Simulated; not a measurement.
# NaF: stress in a strained cell

NaF is deformed so: equal xx and yy strain of +2 %. What stress and forces result, by LAPW, PAW and all-electron datasets made for the crystal?

Method: DFT LDA, scalar-relativistic.

### Step 1. The structure to begin with

Symmetry: Fm-3m, No. 225, cubic system. Conventional cell: a = 4.647 Å, b = 4.647 Å, c = 4.647 Å, α = 90.00°, β = 90.00°, γ = 90.00°. Na (site symmetry m-3m) has 6 F at 2.32 Å as nearest neighbours. F (site symmetry m-3m) is surrounded by 6 Na at 2.32 Å.

Structure file:

```
Na F
1.0
     0.00000    2.32330    2.32330
     2.32330    0.00000    2.32330
     2.32330    2.32330    0.00000
Na F
1 1
Cartesian
  0.0000 0.0000 0.0000
  2.3233 2.3233 2.3233
```

Atoms are numbered in the order of the input: Na1, F2.

### Step 2. The deformed structure

Space group Fm-3m before, I4/mmm after.

### Step 3. All-electron LAPW

The input, input.yaml:

```yaml
crystal:
  lattice:
    - [0.0, 2.369766, 2.3233]
    - [2.369766, 0.0, 2.3233]
    - [2.369766, 2.369766, 0.0]
  atoms:
    - { symbol: Na, position: [0.0, 0.0, 0.0] }
    - { symbol: F, position: [0.5, 0.5, 0.5] }
kpoints:
  mp_grid: { grid: [10, 10, 10] }
  band_path:
    path:
      - [0.0, 0.0, 0.0]
      - [0.0, 0.5, 0.5]
      - [0.25, 0.75, 0.5]
      - [0.0, 0.5, 0.0]
      - [0.0, 0.0, 0.0]
      - [0.5, 0.5, 0.0]
      - [0.38005, 0.61995, 0.0]
      - [-0.38005, 0.38005, 0.0]
      - [0.0, 0.0, 0.0]
    npoints: 5
scf:
  occupations: { method: fermi_dirac, width: 0.02 }
hamiltonian:
  xc: lda
  pseudopotentials: { kind: all_electron, lapw: { basis_error: 0.0005 } }
output:
  forces: true
  stress: true
  eigenvalues: true
```

On the command line:

```sh
> dft run input.yaml --threads 1 --pin off --max-ram 3072MiB --backend cpu --events-out ev --progress --plain --runs-dir out
```

Standard output (excerpt; [...] marks lines left out):

```text
LAPW: plane waves up to 8.606 Å⁻¹, error target 5.0e-4 eV per atom; small_component_spin mean_spin; F in spheres of 1.158 Å, 7 of its electrons in bands, Dirac shells []; Na in spheres of 1.165 Å, 9 of its electrons in bands, Dirac shells []
[...]
Pseudopotentials: kind: all_electron
Pseudopotential: Na, LAPW, valence charge 9, Koelling and Harmon's equation, gaussian nucleus
Pseudopotential: F, LAPW, valence charge 7, Koelling and Harmon's equation, gaussian nucleus
Functional definition: SPW92
[...]
Crystal: 2 atoms, lattice volume = 26.094 Å³
Basis set: ecut = 282.1866955915979 eV, 283 PW (Γ), exchange–correlation at level 2
Bands: 12, of which v1, the nominal top of the filled ones, is band 8 counted from 1 (7 counted from 0)
Symmetry: 16 space group operations
Space group: I4/mmm (ITA 139), of the structure as read, at distance tolerance 3.0e-5 Å
k-points: 102 of 1000
[...]
SCF iter   1: F=—  HF=-7108.067030 eV  |F-HF|=—  |Δ(HF+E_count)|=         —  Δρ=4.80e-2  dr2=7.86e-1  ethr=4.92e-3  ⟨swp⟩=2.0  Hψ=7850  notcnv=0
[...]
SCF iter   8: F=-7107.209836 eV  HF=-7107.209836 eV  |F-HF|=2.63e-8  |Δ(HF+E_count)|=   3.29e-7  Δρ=6.19e-6  dr2=1.33e-8  ethr=3.13e-9  ⟨swp⟩=2.0  Hψ=3264  notcnv=0
[...]
NSCF: frozen V_eff on 41 k-points
SCF converged after 8 iterations
Free energy (F): -7107.209836 eV
[...]
E sigma→0 (E₀):  -7107.209836 eV
Fermi energy:    2.922599 eV
[...]
--- Forces (eV/Å), atoms counted from 1 ---
  atom   1  Na     0.00000000     0.00000000     0.00000000
  atom   2  F      0.00000000     0.00000000     0.00000000
[...]
--- Stress (GPa, compression-positive) ---
       -6.255951       0.000000       0.000000
        0.000000      -6.255951       0.000000
        0.000000       0.000000      -5.278452
  P = ⅓ Tr σ = -5.9301 GPa (-59.301 kbar)
--- Band table (eV; the first three rows and the last of 102) ---
  k-point 0: bands = ["-46.4183", "-18.8777", "-18.8777", "-18.8733", "-18.6550", "0.0343", "0.0391", "0.0391", "5.7591", "18.2151", "18.2151", "18.3547"]
[...]
```

Run time: 11 s. Hardware: 1 thread of Intel Xeon Platinum 8488C (Sapphire Rapids), shared host; peak memory 0.38 GiB.

Read from it: pressure -5.93 GPa; gap 5.72 eV, direct at Γ.

### Step 4. PAW on the default files

The input, input.yaml:

```yaml
crystal:
  lattice:
    - [0.0, 2.369766, 2.3233]
    - [2.369766, 0.0, 2.3233]
    - [2.369766, 2.369766, 0.0]
  atoms:
    - { symbol: Na, position: [0.0, 0.0, 0.0] }
    - { symbol: F, position: [0.5, 0.5, 0.5] }
kpoints:
  mp_grid: { grid: [10, 10, 10] }
scf:
  occupations: { method: fermi_dirac, width: 0.02 }
hamiltonian:
  xc: lda
  pseudopotentials: { kind: paw }
output:
  forces: true
  stress: true
  eigenvalues: true
  efg: { contact_densities: true }
  write_density: true
  write_potential: true
  elf: true
  volumetric_format: npy
```

On the command line:

```sh
> dft run input.yaml --threads 1 --pin off --max-ram 3072MiB --backend cpu --events-out ev --progress --plain --runs-dir out
```

Standard output (excerpt; [...] marks lines left out):

```text
[...]
Pseudopotentials: kind: paw
Pseudopotential: Na, paw, valence charge 9, recommended cutoff 420 eV (normal)
Pseudopotential: F, paw, valence charge 7, recommended cutoff 420 eV (normal)
Functional definition: SPW92
[...]
Crystal: 2 atoms, lattice volume = 26.094 Å³
Basis set: ecut = 420 eV, 531 PW (Γ)
Bands: 12, of which v1, the nominal top of the filled ones, is band 8 counted from 1 (7 counted from 0)
Symmetry: 16 space group operations
Space group: I4/mmm (ITA 139), of the structure as read, at distance tolerance 3.0e-5 Å
k-points: 102 of 1000
[...]
SCF iter   1: F=—  HF=-2263.044259 eV  |F-HF|=—  |Δ(HF+E_count)|=         —  Δρ=1.83e-2  dr2=6.22e-2  ethr=1.77e-3  ⟨swp⟩=5.9  Hψ=6826  notcnv=0
[...]
SCF iter   6: F=-2263.021694 eV  HF=-2263.021694 eV  |F-HF|=4.02e-9  |Δ(HF+E_count)|=   7.20e-8  Δρ=5.01e-6  dr2=4.32e-9  ethr=6.25e-10  ⟨swp⟩=8.1  Hψ=7570  notcnv=0
[...]
Fermi energy:    3.123099 eV
[...]
--- Forces (eV/Å), atoms counted from 1 ---
  atom   1  Na    -0.00000000     0.00000000    -0.00000000
  atom   2  F      0.00000000     0.00000000    -0.00000000
[...]
--- Stress (GPa, compression-positive) ---
       -6.279881       0.000000       0.000000
        0.000000      -6.279881       0.000000
        0.000000       0.000000      -5.306925
  P = ⅓ Tr σ = -5.9556 GPa (-59.556 kbar)
--- PAW observables at the nuclei: V_zz in 10²¹ V/m², potentials from the cell's mean, atoms counted from 1 ---
  atom   1  Na V_zz =    -0.243896   η = 0.0000   by run symmetry: allowed
            electrostatic potential = -975.432722 V   contact ρ = 5836.485191 e/Å³
  atom   2  F  V_zz =    -0.114232   η = 0.0000   by run symmetry: allowed
            electrostatic potential = -734.337908 V   contact ρ = 3084.050584 e/Å³
--- Band table (eV; the first three rows and the last of 102) ---
  k-point 0: bands = ["-46.2202", "-18.6857", "-18.6857", "-18.6810", "-18.4584", "0.2287", "0.2338", "0.2338", "5.9653", "18.4181", "18.4181", "18.5575"]
[...]
```

Run time: 2.9 s. Hardware: 1 thread of Intel Xeon Platinum 8488C (Sapphire Rapids), shared host; peak memory 0.37 GiB.

In short: pressure -5.96 GPa; gap on the k mesh 5.73 eV; Vzz Na1 -0.24 (η = 0.00), F2 -0.11 (η = 0.00) (10²¹ V/m²).

The fields are shown in the conventional cell of this run's space group, carried over from its grid by interpolation.

Density in a lattice plane of the grid's cell (edges 3.35 and 4.65 Å, at 0.000 of the third edge), which holds Na and F.

Ten even steps from '0' (0.02 e/Å³) to '9' (20.67 e/Å³):
```
763000000000000036
321000000000000012
000000000000000000
000000000000000000
000000000000000000
000000000000000000
000000000000000000
211000000000000011
542000000000000024
653100000000000135
542000000000000024
211000000000000011
000000000000000000
000000000000000000
000000000000000000
000000000000000000
000000000000000000
321000000000000012
763000000000000036
984100000000000148
```
Columns run along the first of these edges and rows up along the second, over one cell in 18 and 20 even steps from the bottom left corner. Atoms in the plane (fractional): Na at (0.00, 0.00), F at (0.00, 0.50).

ELF in the same plane.

Ten even steps from '0' (0.01) to '9' (0.81):
```
457750000000005775
677520000000002577
554200000000000245
000000000000000000
000000000000000000
665432000000023456
999864200000246899
999986310001368999
789997410001479998
469997510001579996
789997410001479998
999986310001368999
999864200000246899
665432000000023456
000000000000000000
000000000000000000
554200000000000245
677520000000002577
457750000000005775
136751000000015763
```
Columns run along the first of these edges and rows up along the second, over one cell in 18 and 20 even steps from the bottom left corner. Atoms in the plane (fractional): Na at (0.00, 0.00), F at (0.00, 0.50).

Both are smooth fields of the valence electrons: close to the nuclei they are not physical.

Maxima of ELF outside the ion cores: 0.82 in the shell around F, 0.6 Å from F.

### Step 5. Datasets made for this crystal

Changes to input.yaml since step 4:

```diff
@@ -14,3 +14,3 @@
   xc: lda
-  pseudopotentials: { kind: paw }
+  pseudopotentials: { kind: all_electron, datasets: crystal }
 output:
@@ -20,5 +20 @@
   efg: { contact_densities: true }
-  write_density: true
-  write_potential: true
-  elf: true
-  volumetric_format: npy
```

On the command line:

```sh
> dft run input.yaml --threads 1 --pin off --max-ram 3072MiB --backend cpu --events-out ev --progress --plain --runs-dir out
```

Standard output (excerpt; [...] marks lines left out):

```text
[...]
Pseudopotentials: kind: all_electron
Pseudopotential: Na, paw, valence charge 9, recommended cutoff 280 eV (normal), Koelling and Harmon's equation, gaussian nucleus
Pseudopotential: F, paw, valence charge 7, recommended cutoff 280 eV (normal), Koelling and Harmon's equation, gaussian nucleus
Functional definition: SPW92
[...]
Crystal: 2 atoms, lattice volume = 26.094 Å³
Basis set: ecut = 280 eV, 283 PW (Γ)
Bands: 12, of which v1, the nominal top of the filled ones, is band 8 counted from 1 (7 counted from 0)
Symmetry: 16 space group operations
Space group: I4/mmm (ITA 139), of the structure as read, at distance tolerance 3.0e-5 Å
k-points: 102 of 1000
[...]
SCF iter   1: F=—  HF=-7107.999063 eV  |F-HF|=—  |Δ(HF+E_count)|=         —  Δρ=9.09e-2  dr2=2.36e0  ethr=1.48e-2  ⟨swp⟩=2.7  Hψ=6669  notcnv=0
[...]
--- Forces (eV/Å), atoms counted from 1 ---
  atom   1  Na    -0.00000000     0.00000000     0.00000000
  atom   2  F      0.00000000     0.00000000     0.00000000
[...]
--- Stress (GPa, compression-positive) ---
       -6.254856       0.000000       0.000000
        0.000000      -6.254856       0.000000
        0.000000       0.000000      -5.277816
  P = ⅓ Tr σ = -5.9292 GPa (-59.292 kbar)
--- PAW observables at the nuclei: V_zz in 10²¹ V/m², potentials from the cell's mean, atoms counted from 1 ---
  atom   1  Na V_zz =    -0.248770   η = 0.0000   by run symmetry: allowed
            electrostatic potential = -973.433083 V   contact ρ = 5839.271721 e/Å³
  atom   2  F  V_zz =    -0.118065   η = 0.0000   by run symmetry: allowed
            electrostatic potential = -732.308927 V   contact ρ = 3085.046391 e/Å³
--- Band table (eV; the first three rows and the last of 102) ---
  k-point 0: bands = ["-46.4185", "-18.8779", "-18.8779", "-18.8735", "-18.6550", "0.0343", "0.0391", "0.0391", "5.7591", "18.2151"]
[...]
```

Run time: 9.2 s. Hardware: 1 thread of Intel Xeon Platinum 8488C (Sapphire Rapids), shared host; peak memory 0.42 GiB.

Read from it: pressure -5.93 GPa; gap on the k mesh 5.72 eV; Vzz Na1 -0.25 (η = 0.00), F2 -0.12 (η = 0.00) (10²¹ V/m²).

### Step 6. Side by side

Stress (GPa, compression positive):

```
          method     xx     yy     zz    yz    xz    xy
            LAPW  -6.26  -6.26  -5.28  0.00  0.00  0.00
             PAW  -6.28  -6.28  -5.31  0.00  0.00  0.00
crystal datasets  -6.25  -6.25  -5.28  0.00  0.00  0.00
```

```
          method  pressure (GPa)  gap on the k mesh (eV)  Vzz Na1 (10²¹ V/m²)  Vzz F2 (10²¹ V/m²)  SCF cycles, all passes
            LAPW           -5.93                    5.72                    –                   –                       8
             PAW           -5.96                    5.73                -0.24               -0.11                       6
crystal datasets           -5.93                    5.72                -0.25               -0.12                      10
```

### Step 7. Summary of results

| quantity | value |
| --- | --- |
| pressure | LAPW -5.93, PAW -5.96, crystal datasets -5.93 GPa |
| largest shear or deviatoric stress (LAPW) | 0.65 GPa |

In words: The largest part of the stress beyond the pressure is 0.65 GPa in size, in the zz component; the atoms are carried along and not relaxed. No run of the undeformed cell stands beside it, so the pressure holds what the given cell had before the change. PAW: stress within 0.03 GPa of LAPW. Crystal datasets: stress within 0.01 GPa of LAPW.
